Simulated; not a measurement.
**SiC2N4: where the electrons are**

For SiC2N4 at its listed geometry, this session asks how the density differs from that of free atoms, which states sit where, where a hole goes, where an added electron goes, how the density follows a moved atom, how compression changes the bonding charge and how the functional moves the density.

Computed with an electronic-structure code (DFT PBE, scalar-relativistic, plane waves, PAW, unless a step's input says otherwise).

## (1) Starting point

It takes space group Pn-3m (No. 224, cubic). Conventional cell: a = 6.684 Å, b = 6.684 Å, c = 6.684 Å, α = 90.00°, β = 90.00°, γ = 90.00°. Si (site symmetry -43m) is surrounded by 4 N at 1.69 Å. Around C (site symmetry -3m) lie 2 N at 1.21 Å. N (site symmetry 3m) has 1 C at 1.21 Å as nearest neighbours.

Structure file:

```xyz
14
Lattice="6.6844 0.0000 0.0000 0.0000 6.6844 0.0000 0.0000 0.0000 6.6844" Properties=species:S:1:pos:R:3 pbc="T T T"
Si    3.3422    3.3422    3.3422
Si    0.0000    0.0000    0.0000
C     5.0133    1.6711    1.6711
C     1.6711    1.6711    5.0133
C     5.0133    5.0133    5.0133
C     1.6711    5.0133    1.6711
N     0.9729    5.7115    0.9729
N     4.3150    4.3150    4.3150
N     5.7115    5.7115    5.7115
N     2.3693    4.3150    2.3693
N     2.3693    2.3693    4.3150
N     4.3150    2.3693    2.3693
N     0.9729    0.9729    5.7115
N     5.7115    0.9729    0.9729
```

The structure comes from the Materials Project (structure only).

## (2) Self-consistent density

Contents of input.yaml:

```yaml
crystal:
  lattice:
    - [6.684378, 0.0, 0.0]
    - [0.0, 6.684378, 0.0]
    - [0.0, 0.0, 6.684378]
  atoms:
    - { symbol: Si, position: [0.5, 0.5, 0.5] }
    - { symbol: Si, position: [0.0, 0.0, 0.0] }
    - { symbol: C, position: [0.75, 0.25, 0.25] }
    - { symbol: C, position: [0.25, 0.25, 0.75] }
    - { symbol: C, position: [0.75, 0.75, 0.75] }
    - { symbol: C, position: [0.25, 0.75, 0.25] }
    - { symbol: "N", position: [0.145541, 0.854459, 0.145541] }
    - { symbol: "N", position: [0.645541, 0.645541, 0.645541] }
    - { symbol: "N", position: [0.854459, 0.854459, 0.854459] }
    - { symbol: "N", position: [0.354459, 0.645541, 0.354459] }
    - { symbol: "N", position: [0.354459, 0.354459, 0.645541] }
    - { symbol: "N", position: [0.645541, 0.354459, 0.354459] }
    - { symbol: "N", position: [0.145541, 0.145541, 0.854459] }
    - { symbol: "N", position: [0.854459, 0.145541, 0.145541] }
basis:
  ecutwfc: 500
  fft_grid_basis: typed
kpoints:
  mp_grid: { grid: [4, 4, 4] }
hamiltonian:
  xc: pbe
scf:
  occupations: { method: gaussian, width: 0.05 }
output:
  forces: true
  stress: true
  eigenvalues: true
  bader: true
  write_density: true
  volumetric_format: npy
  elf: true
```

Launch:

```
> dft run input.yaml --threads 4 --pin off --max-ram 8192MiB --backend cpu --events-out ev --progress --plain --runs-dir out
```

Output (excerpt; [...] marks lines left out):

```text
Warning: RAYON_NUM_THREADS=4 ignored (pool sized by the plan → 4); use --threads N
[...]
Pseudopotentials: kind: paw
Pseudopotential: Si, paw, valence charge 4, recommended cutoff 420 eV (normal), Si.paw
Pseudopotential: C, paw, valence charge 4, recommended cutoff 420 eV (normal), C.paw
Pseudopotential: N, paw, valence charge 5, recommended cutoff 420 eV (normal), N.paw
Functional definition: PBE
[...]
Crystal: 14 atoms, lattice volume = 298.664 Å³
Basis set: ecut = 500 eV, 7521 PW (Γ), exchange–correlation on 100×100×100 points (8 copies of the dense FFT grid, shifted against one another)
Bands: 46, of which v1, the nominal top of the filled ones, is band 32 counted from 1 (31 counted from 0)
Symmetry: 48 space group operations
[...]
        0.013900      -0.000000       0.000000
       -0.000000       0.013900       0.000000
        0.000000      -0.000000       0.013900
  P = ⅓ Tr σ = 0.0139 GPa (0.139 kbar)
--- Band table (eV; the first three rows and the last of 10) ---
[...]
--- Bader charges: 14 sites ---
  site symbol  charge [e]  shift [e]
     0     Si      3.2453     0.0116
     1     Si      3.2453     0.0116
     2      C      1.8571     0.0117
     3      C      1.8570     0.0117
     4      C      1.8571     0.0117
     5      C      1.8571     0.0117
     6      N     -1.7399     0.0088
     7      N     -1.7398     0.0088
     8      N     -1.7399     0.0088
     9      N     -1.7399     0.0088
    10      N     -1.7398     0.0088
    11      N     -1.7399     0.0088
    12      N     -1.7398     0.0088
    13      N     -1.7399     0.0088
  estimated error of the sums over rays = 7.3e-4 e
```

It took 47 s on 4 threads of Intel Xeon Platinum 8488C (Sapphire Rapids), shared host; peak memory 0.9 GiB.

## (3) Density, ELF and deformation density

Density in a lattice plane of the grid's cell (edges 6.68 and 6.68 Å, at 0.146 of the third edge), which holds N.

Ten even steps from ' ' (0.00 e/Å³) to '@' (3.72 e/Å³):
```
  ..::----::                                    
..::**%%%%++::                                  
..--##@@@@##--..                                
  ::==##%%**--..                                
    ..::----::..                                
        ........                                
                                                
                                                
                                                
                                                
                                                
                                                
                                                
                                  ........      
                                  ..::----::..  
                                  ..--**%%##==::
..                                ..--##@@@@##--
..                                  ::++%%%%**::
                                      ::----::..
    ....                                  ....  
```
Columns run along the first of these edges and rows up along the second, over one cell in 24 and 20 even steps from the bottom left corner. Atoms in the plane (fractional): N at (0.15, 0.85), N at (0.85, 0.15).

ELF in the same plane.

Ten even steps from ' ' (0.00) to '@' (0.85):
```
++%%@@@@@@@@%%**--..              ..::--==--::::
%%@@@@**++%%@@##++::                      ....--
%%@@%%::..##@@%%++--..                      ..++
%%@@@@****@@@@%%**--..                      ..==
**%%%%@@@@@@%%##**==::..                      --
--++**##%%####**++==--::..                    ..
..::--====++++++====--::..                      
    ....::::----------::                        
          ....::::::::                          
              ......          ......            
                            ::::::::....        
                          ::----------::::....  
..                      ..::--====++++++====--::
--..                    ..::--==++**####%%##**++
**--                      ..::==**##%%@@@@@@%%%%
%%==..                      ..--**%%@@@@****@@@@
%%++..                      ..--++%%@@##..::%%@@
%%--....                      ::++##@@%%++**@@@@
++::::--==--::..              ..--**%%@@@@@@@@%%
::==##%%%%##**==::              ::==**##%%%%##==
```
Columns run along the first of these edges and rows up along the second, over one cell in 24 and 20 even steps from the bottom left corner. Atoms in the plane (fractional): N at (0.15, 0.85), N at (0.85, 0.15).

Both are smooth fields of the valence electrons: close to the nuclei they are not physical.

Maxima of ELF outside the ion cores: 0.89 on the N–Si line, 0.8 Å from N; 0.86 on the C–N line, 0.6 Å from C.

The reference for the deformation density is the superposition of neutral spherical atoms (taken from a run stopped after its first cycle, not shown).

Deformation density: the crystal less neutral atoms. These are valence pseudo-densities (PAW): inside the atomic spheres they are not the true ones.

Deformation density in a lattice plane of the grid's cell (edges 6.68 and 6.68 Å, at 0.146 of the third edge), which holds N.

Values in 10⁻³ e/Å³, 12 rows by 12 columns:
```
   3.26  280.42  166.12   19.91  -11.45  -10.01   -4.16   -2.98   -4.89  -11.30  -34.03  -80.06
  23.52  166.12   35.94  174.43  -40.82  -23.30   -6.59   -2.92   -3.54   -7.80  -20.25  -34.03
  -2.19   19.91  174.43   30.62 -102.79  -29.61   -7.45   -3.11   -2.81   -4.05   -7.80  -11.30
  -6.21  -11.45  -40.82 -102.79  -56.26  -16.17   -5.90   -3.75   -2.93   -2.81   -3.54   -4.89
  -4.23  -10.01  -23.30  -29.61  -16.17   -7.62   -5.79   -4.95   -3.75   -3.11   -2.92   -2.98
  -2.99   -4.16   -6.59   -7.45   -5.90   -5.79   -6.75   -5.79   -5.90   -7.45   -6.59   -4.16
  -4.23   -2.98   -2.92   -3.11   -3.75   -4.95   -5.79   -7.62  -16.17  -29.61  -23.30  -10.01
  -6.21   -4.89   -3.54   -2.81   -2.93   -3.75   -5.90  -16.17  -56.26 -102.79  -40.82  -11.45
  -2.19  -11.30   -7.80   -4.05   -2.81   -3.11   -7.45  -29.61 -102.79   30.62  174.43   19.91
  23.52  -34.03  -20.25   -7.80   -3.54   -2.92   -6.59  -23.30  -40.82  174.43   35.94  166.12
   3.26  -80.06  -34.03  -11.30   -4.89   -2.98   -4.16  -10.01  -11.45   19.91  166.12  280.42
 -88.48    3.26   23.52   -2.19   -6.21   -4.23   -2.99   -4.23   -6.21   -2.19   23.52    3.26
```
Columns run along the first of these edges and rows up along the second, over one cell in 12 and 12 even steps from the bottom left corner. Atoms in the plane (fractional): N at (0.15, 0.85), N at (0.85, 0.15).

> What does the deformation density say about the bonding?

C–N (1.21 Å): Δρ is +0.75 e/Å³ at the midpoint, with a peak of 0.77 e/Å³ 0.5 Å from C: covalent bond charge. N–Si (1.69 Å): Δρ is +0.3 e/Å³ at the midpoint, with a peak of 0.43 e/Å³ 0.5 Å from N: a build-up of bond charge, the mark of a shared pair. The rearranged charge, half the integral of |Δρ|, is about 0.28 e an atom. Bader charges: Si +3.25, C +1.86 and N −1.74 e.

## (4) Densities by energy window

The windows are set from the levels of the base run, in eV from its Fermi level.

Edit input.yaml of step 2 so:

```diff
@@ -29,9 +29,27 @@
   occupations: { method: gaussian, width: 0.05 }
+  n_extra_bands: 14
 output:
   forces: true
-  stress: true
+  stress: false
   eigenvalues: true
-  bader: true
-  write_density: true
+  bader: false
+  write_density: false
   volumetric_format: npy
-  elf: true
+  band_densities:
+    - { e_range: [-2.72, -2.11] }
+    - { e_range: [2.11, 2.72] }
+    - { e_range: [-3.86, -2.09] }
+    - { e_range: [-6.99, -6.27] }
+    - { e_range: [-10.44, -9.38] }
+    - { e_range: [-13.8, -12.56] }
+  dos:
+    e_range: [-30, 8]
+    de: 0.02
+    method: { smearing: { sigma: 0.03, scheme: gaussian } }
+    projected: { site_lists: { C: [C], "N": ["N"], Si: [Si] } }
+checkpoint:
+  read: start.run
+  write: ck
+  compress: false
+  write_wavefunctions: false
+  write_every: 100000
```

Launch:

```
> dft run input.yaml --threads 4 --pin off --max-ram 8192MiB --backend cpu --events-out ev --progress --plain --runs-dir out
```

Output (excerpt; [...] marks lines left out):

```text
Warning: RAYON_NUM_THREADS=4 ignored (pool sized by the plan → 4); use --threads N
scf.n_extra_bands = 14 over 32 filled bands (N_el = 64.0): the run solves 46 bands
[...]
[... 4 set-up lines as earlier in the session ...]
[...]
  e_range: [-2.72, -2.11]                       4.187500             1.5e-6           0
  e_range: [2.11, 2.72]                         4.406250             1.9e-4           0
  e_range: [-3.86, -2.09]                      16.000000             2.3e-6           0
  e_range: [-6.99, -6.27]                      16.000000             1.6e-6           0
  e_range: [-10.44, -9.38]                     12.000000             2.3e-6           0
  e_range: [-13.8, -12.56]                      4.000000             1.6e-6           0
```

Run time: 2.9 s. Hardware: 4 threads of Intel Xeon Platinum 8488C (Sapphire Rapids), shared host; peak memory 0.88 GiB.

```csv
window (eV from the valence-band maximum),what it holds,electrons a cell,main Löwdin character
−11.7 to −10.4 eV,a separate group of bands,4.00,N 2p (60 %) and Si 3s (25 %)
−8.3 to −7.3 eV,a separate group of bands,12.00,"N 2p (60 %), Si 3p (20 %) and N 2s (15 %)"
−4.9 to −4.1 eV,a separate group of bands,16.00,N 2p (55 %) and C 2p (45 %)
−1.7 to 0.0 eV,the whole upper valence band,16.00,N 2p (95 %)
−0.6 to 0.0 eV,the top of the valence band,4.19,N 2p (over 95 %)
+4.2 to +4.8 eV,the bottom of the conduction band,4.41,"C 2p (45 %), Si 3p (25 %) and N 2p (25 %)"
```

Density of the top of the valence band, scaled to one electron a cell, in a lattice plane of the grid's cell (edges 6.68 and 6.68 Å, at 0.146 of the third edge), which holds N.

Values in 10⁻³ per Å³, 12 rows by 12 columns:
```
 3.89 19.31 73.87 19.06  2.14  0.11  0  0.01  0.12  0.55  0.79  0.87
 7.74 73.87 54.96 19.27  2  0.08  0.05  0.03  0.04  0.14  0.20  0.79
 3.86 19.06 19.27  5.58  0.67  0.35  0.23  0.09  0.04  0.10  0.14  0.55
 0.72  2.14  2  0.67  0.88  1.07  0.50  0.12  0.06  0.04  0.04  0.12
 0.09  0.11  0.08  0.35  1.07  0.94  0.32  0.11  0.12  0.09  0.03  0.01
 0.02  0  0.05  0.23  0.50  0.32  0.08  0.32  0.50  0.23  0.05  0.00
 0.09  0.01  0.03  0.09  0.12  0.11  0.32  0.94  1.07  0.35  0.08  0.11
 0.72  0.12  0.04  0.04  0.06  0.12  0.50  1.07  0.88  0.67  2  2.14
 3.86  0.55  0.14  0.10  0.04  0.09  0.23  0.35  0.67  5.58 19.27 19.06
 7.74  0.79  0.20  0.14  0.04  0.03  0.05  0.08  2 19.27 54.96 73.87
 3.89  0.87  0.79  0.55  0.12  0.01  0  0.11  2.14 19.06 73.87 19.31
 1.14  3.89  7.74  3.86  0.72  0.09  0.02  0.09  0.72  3.86  7.74  3.89
```
Columns run along the first of these edges and rows up along the second, over one cell in 12 and 12 even steps from the bottom left corner. Atoms in the plane (fractional): N at (0.15, 0.85), N at (0.85, 0.15).

Löwdin projections on the PAW files' atomic orbitals give N 2p (over 95 %). In space (atomic cells sized by Bader volumes) the density divides as N over 95 %, C little and Si little. It nearly vanishes midway along N–Si contacts. The states are tightly held on the atoms.

## (5) Removing 0.5 electron a cell

A uniform background keeps the cell neutral, and the atoms stay fixed.

Edit input.yaml of step 2 so:

```diff
@@ -20,2 +20,3 @@
     - { symbol: "N", position: [0.854459, 0.145541, 0.145541] }
+total_charge: 0.5
 basis:
@@ -36,2 +37 @@
   volumetric_format: npy
-  elf: true
```

Launch:

```
> dft run input.yaml --threads 4 --pin off --max-ram 8192MiB --backend cpu --events-out ev --progress --plain --runs-dir out
```

Output (excerpt; [...] marks lines left out):

```text
Warning: RAYON_NUM_THREADS=4 ignored (pool sized by the plan → 4); use --threads N
[...]
[... 5 set-up lines as earlier in the session ...]
[...]
Crystal: 14 atoms, lattice volume = 298.664 Å³
[...]
     0     Si      3.2491     0.0114
     1     Si      3.2491     0.0114
     2      C      1.8764     0.0118
     3      C      1.8764     0.0118
     4      C      1.8764     0.0118
     5      C      1.8764     0.0118
     6      N     -1.6880     0.0087
     7      N     -1.6880     0.0087
     8      N     -1.6880     0.0087
     9      N     -1.6880     0.0087
    10      N     -1.6880     0.0087
    11      N     -1.6880     0.0087
    12      N     -1.6880     0.0087
    13      N     -1.6880     0.0087
  estimated error of the sums over rays = 7.5e-4 e
```

It took 46 s on 4 threads of Intel Xeon Platinum 8488C (Sapphire Rapids), shared host; peak memory 0.89 GiB.

Change of density for each electron removed.

Density after less before, for each carrier, in a lattice plane of the grid's cell (edges 6.68 and 6.68 Å, at 0.146 of the third edge), which holds N.

Ten even steps from '0' (-31.96 × 10⁻³ per Å³) to '9' (0.74 × 10⁻³ per Å³):
```
888644678999999999888888
779900468899999999998888
754565567899999999999988
741099777899999999999988
764467777889999999999998
877677778889999999999999
988888888889999999999999
999988888889999999999999
999999988899999999999999
999999999999999999999999
999999999999999888999999
999999999999998888888999
999999999999998888888888
899999999999998887777677
789999999999998877776446
788999999999999877799014
788999999999999876556545
788889999999999886400997
888888899999999987644688
888767789999999998776788
```
Columns run along the first of these edges and rows up along the second, over one cell in 24 and 20 even steps from the bottom left corner. Atoms in the plane (fractional): N at (0.15, 0.85), N at (0.85, 0.15).

> On which atoms does the carrier sit?

In space (atomic cells sized by Bader volumes, not orbital character) the change of density that the hole brings, screening included, divides as N about 90 %, C about 10 % and Si little; this need not match the band edge's orbital character. Outside the cores it is densest at the edge of the N core regions. There is almost no counter-flow of charge.

[end of part 1 of 3]
